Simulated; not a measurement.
A first try at an all-electron LAPW single point of Cs, space group Im-3m, using the DFT code, driven from Python.

`lapw_cs.py`
```python
"""Cs with all its electrons on LAPW."""

import logging
import sys

import dft as az

logging.basicConfig(stream=sys.stdout, format="%(name)s: %(message)s")
log = logging.getLogger("dft_job")
log.setLevel(logging.INFO)

lattice = az.Lattice.of(
    (-3.0335, 3.0335, 3.0335),
    (3.0335, -3.0335, 3.0335),
    (3.0335, 3.0335, -3.0335),
)
sites = [
    ("Cs", (0.0, 0.0, 0.0)),
]
crystal = az.Crystal(lattice=lattice)
for symbol, position in sites:
    crystal = crystal.atom(symbol, position)

job = (
    crystal.calculation()
    .functional("pbesol")
    .kpoints(6)
    .occupations(az.OccupationsMethod.FERMI_DIRAC, width=0.05)  # fractional filling near the Fermi level
    .pseudopotentials("all_electron", lapw=True, basis_error=0.002)
)
history = []
out = job.session().plan().execute(on_event=lambda event: history.append(event["data"]["dr2_ev"]) if event["event"] == "scf_iter" else None)
report = out.report
print("density residual by iteration (eV):", " ".join(f"{value:.1e}" for value in history[:40]))

n_atoms = len(report["lattice"]["sites"])
print("F =", round(report["free_energy_ev"], 4), "eV for", n_atoms, "atoms")
print("E(sigma -> 0) =", round(report["energy_sigma0_ev"], 4), "eV, TS =", round(report["entropy_ts_ev"], 5), "eV")
print("closed by", report["closed_by"], "after", report.n_iterations, "iterations")

print(job.to_yaml())

errors = report["lapw_basis_errors"]
log.info(f"estimated basis error {1000 * errors['total_ev_per_atom']:.3f} meV/atom, target {1000 * errors['basis_error_target_ev_per_atom']:.3f}")
for sphere in errors["spheres"]:
    log.info(f"  {sphere['species']:2s} muffin-tin radius {sphere['muffin_tin_radius_ang']:.3f} A, core shells {sphere['core_shells']}")
```

```console
$ python lapw_cs.py
density residual by iteration (eV): 1.9e-03 1.2e-03 5.1e-04 1.7e-04 1.9e-05 1.3e-06 5.8e-08
F = -211800.6033 eV for 1 atoms
E(sigma -> 0) = -211800.5941 eV, TS = 0.01837 eV
Traceback (most recent call last):
  File "lapw_cs.py", line 39, in <module>
    print("closed by", report["closed_by"], "after", report.n_iterations, "iterations")
                                                     ^^^^^^^^^^^^^^^^^^^
AttributeError: 'dict' object has no attribute 'n_iterations'
```

Why does it end like this?

The fault: the report is a dict and is read by key. The change:

```diff
--- before
+++ after
@@ -38,3 +38,3 @@
 print("E(sigma -> 0) =", round(report["energy_sigma0_ev"], 4), "eV, TS =", round(report["entropy_ts_ev"], 5), "eV")
-print("closed by", report["closed_by"], "after", report.n_iterations, "iterations")
+print("closed by", report["closed_by"], "after", report["n_iterations"], "iterations")
```

With that change:

```console
$ python lapw_cs.py
density residual by iteration (eV): 1.9e-03 1.2e-03 5.1e-04 1.7e-04 1.9e-05 1.3e-06 5.8e-08
F = -211800.6033 eV for 1 atoms
E(sigma -> 0) = -211800.5941 eV, TS = 0.01837 eV
closed by deck_thresholds after 7 iterations
crystal:
  lattice:
    - [-3.0335, 3.0335, 3.0335]
    - [3.0335, -3.0335, 3.0335]
    - [3.0335, 3.0335, -3.0335]
  atoms:
    - { symbol: Cs, position: [0.0, 0.0, 0.0] }
kpoints:
  mp_grid:
    grid: [6, 6, 6]
hamiltonian:
  xc: pbesol
  pseudopotentials:
    kind: all_electron
    lapw:
      basis_error: 0.002
scf:
  occupations:
    method: fermi_dirac
    width: 0.05

dft_job: estimated basis error 0.512 meV/atom, target 2.000
dft_job:   Cs muffin-tin radius 2.627 A, core shells 8
```

What to keep in mind:
- All-electron totals depend on functional, relativistic treatment and basis; only differences at equal settings carry meaning.
- Hardware and time: 0.9 s on 1 thread of Intel(R) Xeon(R) 6975P-C (Granite Rapids), with other jobs on the host, peak memory 0.28 GiB.

(Lines on the test bed's own set-up are left out of the output.)
